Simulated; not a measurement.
**In⁺ in [Kr] 4d10 5s2: an all-electron calculation**

Aim: the levels, the sizes of the orbitals and the parts of the energy of the indium ion In+.

Method: scalar-relativistic Kohn-Sham, OLYP, spin-polarised, spherical densities, point nucleus. Code: a radial shooting solver on a logarithmic mesh, Libxc functionals.

## 1. What is computed

```
element       : indium (Z = 49)
charge        : +1
electrons     : 48
configuration : [Kr] 4d10 5s2
```

The outer shells:

In⁺
```
[Kr] core
4d [↑↓][↑↓][↑↓][↑↓][↑↓]
5s [↑↓]
```

## 2. The calculation

The run's settings:

```text
Z 49
configuration [Kr] 4d10 5s2
relativity scalar-relativistic
functional optx,lyp
spin polarised
nucleus point
c 137.035999084
```

What does the calculation give?

The runs gave:

```
                        quantity                     value
                    total energy       -5883.77936 hartree
exchange-correlation share of it                    2.75 %
                            −T/E                    1.0423
          highest occupied level            5s, -14.562 eV
    most extended occupied level  5s down, <r> = 2.49 bohr
 radius at density 0.001 e/bohr³                 4.00 bohr
    maxima of the radial density                         4
         ionisation energy, NIST          18.870 (exp.) eV
```

The radial density shows 4 maxima for 5 occupied principal shells; where shells overlap, one shows as a shoulder or not at all. Relativity lifts −T/E to 1.042. Minus the highest eigenvalue, 14.562 eV, is 77 % of the tabulated ionisation energy (18.870 eV); the potential of a semilocal functional falls off too fast, so its top eigenvalue is too shallow. 

**Sources of the measured values.**

NIST reports: ionisation energy of In⁺ 18.8704 eV.

The run behind this took 0.31 s on one thread (processor not recorded).
